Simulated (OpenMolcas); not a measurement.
# Mn³⁺ among point charges: CASSCF and CASPT2 levels and susceptibility, part 2 of 2

How does a field of 3 point charges split the states of Mn³⁺, and what χT follows?

OpenMolcas 26.06; ANO-RCC-VDZP, DKH2, active space 4 electrons in 5 orbitals (3d), orbitals: per spin and parity. Surroundings: 3 point charges of -3 e arranged as a planar triangle (D3h), 2.11 Å from the ion.

## 6. State interaction with spin-orbit coupling

Contents of a.inp:

```
&RASSI
NrOfJobIphs=3 5 45 50
1 2 3 4 5
1 2 3 4 5 6 7 8 9 10 11 12 13 14 15 16 17 18 19 20 21 22 23 24 25 26 27
28 29 30 31 32 33 34 35 36 37 38 39 40 41 42 43 44 45
1 2 3 4 5 6 7 8 9 10 11 12 13 14 15 16 17 18 19 20 21 22 23 24 25 26 27
28 29 30 31 32 33 34 35 36 37 38 39 40 41 42 43 44 45 46 47 48 49 50
IphNames
JOB001
JOB002
JOB003
EJob
SpinOrbit
DIPRint=1.0
SOCoupling=1000.0
Subsets=2
Property=9
'ANGMOM' 1 'ANGMOM' 2 'ANGMOM' 3 'MLTPL  1' 1 'MLTPL  1' 2 'MLTPL  1' 3
'AMFI' 1 'AMFI' 2 'AMFI' 3
SOProperty=3
'ANGMOM' 1 'ANGMOM' 2 'ANGMOM' 3
```

Output:

```text
SPIN-FREE ENERGIES:
  (Shifted by EMIN (a.u.) =      -1162.2122156563)

 SF State       Relative EMIN(au)   Rel lowest level(eV)    D:o, cm**(-1)      L_eff

     1             0.0000000000        0.0000000000              0.0000         2.0
     2             0.0000000036        0.0000000978              0.0008         2.0
     3             0.0404980298        1.1020075319           8888.2902         2.0
     4             0.0404980322        1.1020075956           8888.2907         2.0
     5             0.0525939906        1.4311553914          11543.0467         2.0
     6             0.1097228489        2.9857108224          24081.3818         4.4
     7             0.1097678110        2.9869343022          24091.2499         4.4
     8             0.1120714500        3.0496195130          24596.8402         4.7
     9             0.1122492911        3.0544588171          24635.8718         4.7
    10             0.1122492947        3.0544589141          24635.8726         4.7
    11             0.1127765664        3.0688067075          24751.5953         4.7
    12             0.1127765664        3.0688067075          24751.5953         4.7
    13             0.1177784333        3.2049144393          25849.3782         4.6
    14             0.1177784333        3.2049144393          25849.3782         4.6
    15             0.1292639932        3.5174524454          28370.1672         2.4
    16             0.1292639947        3.5174524883          28370.1676         2.4
    17             0.1295985014        3.5265548775          28443.5833         1.3
    18             0.1376898543        3.7467318082          30219.4300         3.6
    19             0.1377721224        3.7489704375          30237.4858         3.6
    20             0.1388706717        3.7788634865          30478.5895         3.0
    21             0.1388706726        3.7788635116          30478.5897         3.0
    22             0.1482955266        4.0353268531          32547.1060         3.6
    23             0.1483075671        4.0356544917          32549.7486         5.0
    24             0.1483075671        4.0356544917          32549.7486         5.0
    25             0.1509306103        4.1070311345          33125.4401         3.1
    26             0.1509306124        4.1070311902          33125.4405         3.1
    27             0.1555450220        4.2325956733          34138.1864         3.2
    51             0.1565739406        4.2605939744          34364.0079         5.8
    52             0.1583817846        4.3097879141          34760.7838         5.8
    53             0.1583817858        4.3097879480          34760.7841         5.8
    28             0.1595471312        4.3414986104          35016.5478         4.0
    29             0.1595471319        4.3414986301          35016.5480         4.0
    30             0.1602092054        4.3595145686          35161.8563         3.0
    31             0.1602092068        4.3595146072          35161.8566         3.0
    54             0.1635662151        4.4508634569          35898.6348         5.8
    55             0.1635662182        4.4508635401          35898.6354         5.8
    56             0.1712909437        4.6610640289          37594.0167         5.6
    57             0.1712996323        4.6613004571          37595.9236         5.6
    32             0.1740435842        4.7359671921          38198.1515         4.4
    33             0.1740435842        4.7359671921          38198.1515         4.4
Eigenvalues of complex Hamiltonian:
   -----------------------------------
  (Shifted by EMIN (a.u.) =      -1162.2122156563)

 SO State       Relative EMIN(au)   Rel lowest level(eV)    D:o, cm**(-1)     J-value

     1            -0.0019253241        0.0000000000              0.0000         1.5
     2            -0.0019250021        0.0000087609              0.0707         1.5
     3            -0.0010074009        0.0249779608            201.4608         2.1
     4            -0.0010074009        0.0249779606            201.4608         2.1
     5            -0.0000934205        0.0498486357            402.0564         2.3
     6            -0.0000934169        0.0498487333            402.0571         2.3
     7             0.0008169997        0.0746224317            601.8705         2.2
     8             0.0008170281        0.0746232030            601.8767         2.2
     9             0.0017241482        0.0993071984            800.9666         1.6
    10             0.0017241482        0.0993071984            800.9666         1.6
    11             0.0394422060        1.1256678383           9079.1234         2.0
    12             0.0394422059        1.1256678371           9079.1234         2.0
    13             0.0397027315        1.1327570986           9136.3021         2.3
    14             0.0400160587        1.1412831665           9205.0695         2.7
    15             0.0403171275        1.1494756662           9271.1465         2.7
    16             0.0403171298        1.1494757276           9271.1470         2.7
    17             0.0407786888        1.1620353895           9372.4475         2.6
    18             0.0407786888        1.1620353895           9372.4475         2.6
    19             0.0413056710        1.1763753051           9488.1067         2.2
    20             0.0413056710        1.1763753034           9488.1067         2.2
    21             0.0526069390        1.4838984741          11968.4483         2.5
    22             0.0526069390        1.4838984741          11968.4483         2.5
    23             0.0527058597        1.4865902435          11990.1589         3.1
    24             0.0527058597        1.4865902426          11990.1589         3.1
    25             0.0527382305        1.4874710980          11997.2635         3.3
    26             0.1075385574        2.9786639578          24024.5450         3.5
    27             0.1075385573        2.9786639559          24024.5450         3.5
    28             0.1095905895        3.0345025954          24474.9140         3.7
    29             0.1096343230        3.0356926470          24484.5124         3.7
    30             0.1103881447        3.0562051793          24649.9572         4.0
    31             0.1103881448        3.0562051807          24649.9572         4.0
    32             0.1110113367        3.0731630967          24786.7320         3.8
    33             0.1116634076        3.0909068492          24929.8450         4.4
    34             0.1116634076        3.0909068515          24929.8450         4.4
    35             0.1117091454        3.0921514383          24939.8833         3.7
    36             0.1117091454        3.0921514384          24939.8833         3.7
    37             0.1119760863        3.0994152702          24998.4700         4.7
    38             0.1119785003        3.0994809600          24998.9999         4.1
    39             0.1119785033        3.0994810421          24999.0005         4.1
    40             0.1127884289        3.1215202386          25176.7586         5.6
    41             0.1131131668        3.1303568069          25248.0304         5.4
Weights of the five most important spin-orbit-free states for each spin-orbit state.

 SO State  Total energy (au)           Spin-free states, spin, and weights
 -------------------------------------------------------------------------------------------------------
    1        -0.001925       1 2.0  0.4994    2 2.0  0.4994   15 1.0  0.0003   16 1.0  0.0003    3 2.0  0.0002
    2        -0.001925       1 2.0  0.4994    2 2.0  0.4994   15 1.0  0.0003   16 1.0  0.0003    3 2.0  0.0002
    3        -0.001007       1 2.0  0.4994    2 2.0  0.4994    4 2.0  0.0007   16 1.0  0.0003   21 1.0  0.0001
    4        -0.001007       1 2.0  0.4994    2 2.0  0.4994    3 2.0  0.0007   15 1.0  0.0003   21 1.0  0.0001
    5        -0.000093       1 2.0  0.9988    3 2.0  0.0003    4 2.0  0.0003   21 1.0  0.0002   16 1.0  0.0000
    6        -0.000093       2 2.0  0.9988    3 2.0  0.0003    4 2.0  0.0003   20 1.0  0.0002   15 1.0  0.0000
    7         0.000817       2 2.0  0.4995    1 2.0  0.4995    3 2.0  0.0002    4 2.0  0.0002   18 1.0  0.0002
    8         0.000817       2 2.0  0.4995    1 2.0  0.4995    3 2.0  0.0002    4 2.0  0.0002   19 1.0  0.0002
    9         0.001724       2 2.0  0.4997    1 2.0  0.4997   18 1.0  0.0002   19 1.0  0.0002    6 1.0  0.0001
   10         0.001724       2 2.0  0.4997    1 2.0  0.4997   18 1.0  0.0002   19 1.0  0.0002    6 1.0  0.0001
   11         0.039442       4 2.0  0.5054    3 2.0  0.4849    5 2.0  0.0087   17 1.0  0.0008   38 1.0  0.0001
   12         0.039442       3 2.0  0.5054    4 2.0  0.4849    5 2.0  0.0087   17 1.0  0.0008   38 1.0  0.0001
```

Time for these steps: 24 s (1 thread, shared host).

States without spin-orbit coupling:

| state | degeneracy | E (cm-1) | free-ion L (%) |
| --- | --- | --- | --- |
| 5E | 2 | 0 | D (100) |
| 5E | 2 | 8888 | D (100) |
| 5A1 | 1 | 11543 | D (100) |
| 3A2 | 1 | 24081 | H (55) |
| 3A1 | 1 | 24091 | H (55) |
| 3A2 | 1 | 24597 | H (84) |
| 3E | 2 | 24636 | H (74) |
| 3E | 2 | 24752 | H (82) |
| 3E | 2 | 25849 | H (64) |
| 3E | 2 | 28370 | P (43) |
| 3A2 | 1 | 28444 | P (89) |
| 3A2 | 1 | 30219 | F (74) |
| 3A1 | 1 | 30237 | F (74) |
| 3E | 2 | 30479 | F (77) |
| 3A1 | 1 | 32547 | G (74) |
| 3E | 2 | 32550 | H (100) |
| 3E | 2 | 33125 | G (54) |
| 3A2 | 1 | 34138 | F (77) |
| 1A1 | 1 | 34364 | I (90) |
| 1E | 2 | 34761 | I (91) |
| 3E | 2 | 35017 | G (71) |
| 3E | 2 | 35162 | F (53) |
| 1E | 2 | 35899 | I (90) |
| 1A1 | 1 | 37594 | I (81) |

With spin-orbit coupling:

| E (cm-1) | Degeneracy | Label | 2S+1 | g |
| --- | --- | --- | --- | --- |
| 0.0 | 1 | A1 | 5 |  |
| 0.1 | 1 | A2 | 5 |  |
| 201.5 | 2 | E | 5 | 0.00 0.00 0.01 |
| 402.1 | 2 | E | 5 | 0.00 0.00 3.99 |
| 601.9 | 2 |  | 5 | 0.00 0.00 8.00 |
| 801.0 | 2 | E | 5 | 0.00 0.00 12.00 |
| 9079 | 2 | E | 5 | 0.00 0.00 5.91 |
| 9136 | 1 | A1 | 5 |  |
| 9205 | 1 | A2 | 5 |  |
| 9271 | 2 | E | 5 | 0.00 0.00 2.11 |
| 9372 | 2 | E | 5 | 0.00 0.00 6.02 |
| 9488 | 2 |  | 5 | 0.00 0.00 10.01 |
| 11968 | 2 | E | 5 | 0.00 0.00 7.99 |
| 11990 | 2 | E | 5 | 0.00 0.00 4.00 |
| 11997 | 1 | A1 | 5 |  |
| 24025 | 2 | E | 3 | 0.00 0.00 1.99 |
| 24475 | 1 | A1 | 3 |  |
| 24485 | 1 | A2 | 3 |  |
| 24650 | 2 | E | 3 | 0.00 0.00 0.20 |
| 24787 | 1 | A1 | 3 |  |
| 24930 | 2 | E | 3 | 0.00 0.00 3.44 |
| 24940 | 2 | E | 3 | 0.00 0.00 9.97 |
| 24998 | 1 | A2 | 3 |  |
| 24999 | 2 | E | 3 | 0.00 0.00 4.23 |

The table of states holds 24 of 66 computed; the rest, higher up, is left out. Labels of spin-orbit levels are those of the rotation subgroup (D3 for D3h). Principal g values are given for doublets only; a zero marks a field direction without first-order Zeeman splitting.

Powder χT (cm³ K/mol): 0.52 at 2 K, 0.54 at 5 K, 0.57 at 10 K, 0.64 at 20 K, 0.84 at 50 K, 1.14 at 100 K, 1.38 at 150 K, 1.59 at 200 K, 1.78 at 250 K, 1.95 at 300 K.

Orbitals of the lowest block (energies include the constant potential of the surroundings):

| shell | space | energy (hartree) | mean occupation | ⟨r²⟩ (bohr²) |
| --- | --- | --- | --- | --- |
| 1s | inactive | -241.5907 | 2.000 | 0.00495 |
| 2s | inactive | -28.6628 | 2.000 | 0.0910 |
| 2p | inactive | -24.0193 | 6.000 | 0.0745 |
| 3s | inactive | -2.9717 | 2.000 | 0.828 |
| 3p | inactive | -1.5696 | 6.000 | 0.937 |
| 3d | RAS2 |  | 4.000 | 1.35 |

## 7. CASPT2: IPEA 0.25, imaginary shift 0.1 (closed shells correlated: 3s 3p)

Contents of a.inp:

```
>>> COPY JOB001 $Project.JobIph
&CASPT2
Multistate=5 1 2 3 4 5
NoMult
Frozen=5
IPEA=0.25
Imaginary=0.1
MaxIter=60
WThr=0.0 0.3 0.05
PrWF=0.5
NoMix
>>> COPY JOB002 $Project.JobIph
&CASPT2
Multistate=45 1 2 3 4 5 6 7 8 9 10 11 12 13 14 15 16 17 18 19 20 21 22
23 24 25 26 27 28 29 30 31 32 33 34 35 36 37 38 39 40 41 42 43 44 45
NoMult
Frozen=5
IPEA=0.25
Imaginary=0.1
MaxIter=60
WThr=0.0 0.3 0.05
PrWF=0.5
NoMix
>>> COPY JOB003 $Project.JobIph
&CASPT2
Multistate=50 1 2 3 4 5 6 7 8 9 10 11 12 13 14 15 16 17 18 19 20 21 22
23 24 25 26 27 28 29 30 31 32 33 34 35 36 37 38 39 40 41 42 43 44 45 46
47 48 49 50
NoMult
Frozen=5
IPEA=0.25
Imaginary=0.1
MaxIter=60
WThr=0.0 0.3 0.05
PrWF=0.5
NoMix
```

Started as:

```console
> OMP_NUM_THREADS=1 MOLCAS_MEM=1689 MOLCAS_PROJECT=a pymolcas a.inp > a.log
```

Output, cut to the lines that bear on the results:

```text
[...]
      Active orbitals                            5
[...]
      E2 (Variational):          -0.2630143770
      Total energy:           -1162.4752300333
[...]
::    CASPT2 Root  1     Total energy:  -1162.47523003
::    CASPT2 Root  2     Total energy:  -1162.47440295
[...]
::    CASPT2 Root 27     Total energy:  -1162.27136807
::    CASPT2 Root 28     Total energy:  -1162.26082598
::    CASPT2 Root 29     Total energy:  -1162.25649455
::    CASPT2 Root 30     Total energy:  -1162.24187145
```

Time for this run: 9.4 s (1 thread, shared host).

SS-CASPT2: lowest energy less the reference's lowest, -0.2626 hartree; reference weights 0.948 to 0.961.

States without spin-orbit coupling:

| state | degeneracy | E (cm-1) | free-ion L (%) |
| --- | --- | --- | --- |
| 5E | 2 | 0 | D (100) |
| 5E | 2 | 9328 | D (100) |
| 5A1 | 1 | 12333 | D (100) |
| 3A2 | 1 | 21919 | H (55) |
| 3A1 | 1 | 21924 | H (55) |
| 3A2 | 1 | 22700 | H (84) |
| 3E | 2 | 22985 | H (82) |
| 3E | 2 | 23212 | H (74) |
| 3E | 2 | 23967 | H (64) |
| 3A2 | 1 | 24559 | P (89) |
| 3E | 2 | 24626 | P (43) |
| 3E | 2 | 27262 | F (77) |
| 3A2 | 1 | 28005 | F (74) |
| 3A1 | 1 | 28008 | F (74) |
| 3A1 | 1 | 28875 | G (74) |
| 3E | 2 | 30295 | G (54) |
| 3A2 | 1 | 31144 | F (77) |
| 3E | 2 | 31895 | H (100) |
| 3E | 2 | 32221 | G (71) |
| 1A1 | 1 | 32271 | I (90) |
| 3E | 2 | 32292 | F (53) |
| 1E | 2 | 32735 | I (91) |
| 1E | 2 | 33987 | I (90) |
| 1E | 2 | 34740 | G (71) |

With spin-orbit coupling:

```tsv
E (cm-1)	Degeneracy	Label	2S+1	g
0	1	A1	5	
0	1	A2	5	
200	2	E	5	0.00 0.00 0.01
400	2	E	5	0.00 0.00 3.99
600	2		5	0.00 0.00 8.00
800	2	E	5	0.00 0.00 12.00
9520	2	E	5	0.00 0.00 5.92
9580	1	A1	5	
9650	1	A2	5	
9710	2	E	5	0.00 0.00 2.10
9810	2	E	5	0.00 0.00 6.01
9930	2		5	0.00 0.00 10.01
12750	2	E	5	0.00 0.00 7.99
12770	2	E	5	0.00 0.00 4.00
12780	1	A1	5	
21860	2	E	3	0.00 0.00 1.99
22320	1	A1	3	
22320	1	A2	3	
22780	2	E	3	0.00 0.00 9.98
22940	1	A1	3	
23010	2	E	3	0.00 0.00 3.37
23230	2	E	3	0.00 0.00 0.79
23230	1	A2	3	
23350	1	A1	3
```

Powder χT (cm³ K/mol): 0.52 at 2 K, 0.54 at 5 K, 0.57 at 10 K, 0.64 at 20 K, 0.84 at 50 K, 1.14 at 100 K, 1.38 at 150 K, 1.59 at 200 K, 1.78 at 250 K, 1.95 at 300 K.

## 8. The methods side by side

A. CASSCF
B. SS-CASPT2, IPEA 0.25, imaginary shift 0.1 (closed shells correlated: 3s 3p)

| method | ground state | first state of that spin (cm-1) | first gap with spin-orbit (cm-1) | χT at 300 K |
| --- | --- | --- | --- | --- |
| A | 5E | 5E 8888 | 0.1 | 1.95 |
| B | 5E | 5E 9328 | 0.1 | 1.95 |

## 9. What came out

What follows sums up all 2 parts.

```
                                            quantity                                                                        value
                                              method  SS-CASPT2, IPEA 0.25, imaginary shift 0.1 (closed shells correlated: 3s 3p)
                              spin-free ground state                                               5E, 2-fold in its orbital part
first state of the same spin within the active space                                                              5E at 9330 cm⁻¹
                                        lowest level                                                                    1-fold A1
                                          next level                                                                     0.1 cm⁻¹
                                         χT at 300 K                                                               1.95 cm³ K/mol
                           effective moment at 300 K                                                                      3.95 μB
```

Cost by method:

| method | time of its own steps | time with the reference |
| --- | --- | --- |
| A. CASSCF | 24 s | 24 s |
| B. SS-CASPT2, IPEA 0.25, imaginary shift 0.1, +3s 3p | 9.4 s | 33 s |

Times are of one thread on a shared host.

What this shows: The spin-free ground state (5E) comes to 100 % from free-ion D terms and keeps the highest spin of the shell. χT at 300 K is 1.95, against 3.01 cm³ K/mol for the spin alone, so spin-orbit coupling lowers it. An active space of the d shell alone favours high spin; real ions in strong fields can be low spin. CASPT2 does not keep the components of a term degenerate, and the means are used. The field of point charges can differ much from that of real complexes. With metal d orbitals alone active, the gaps between spin states are rough; where two lie within a few thousand cm-1, their order is open. Point charges carry no covalency, so the field is a model and not that of real ligands.

Of two timed runs behind this, the shorter took 9.4 s of wall time and the longer 24 s, on one thread (processor not recorded).
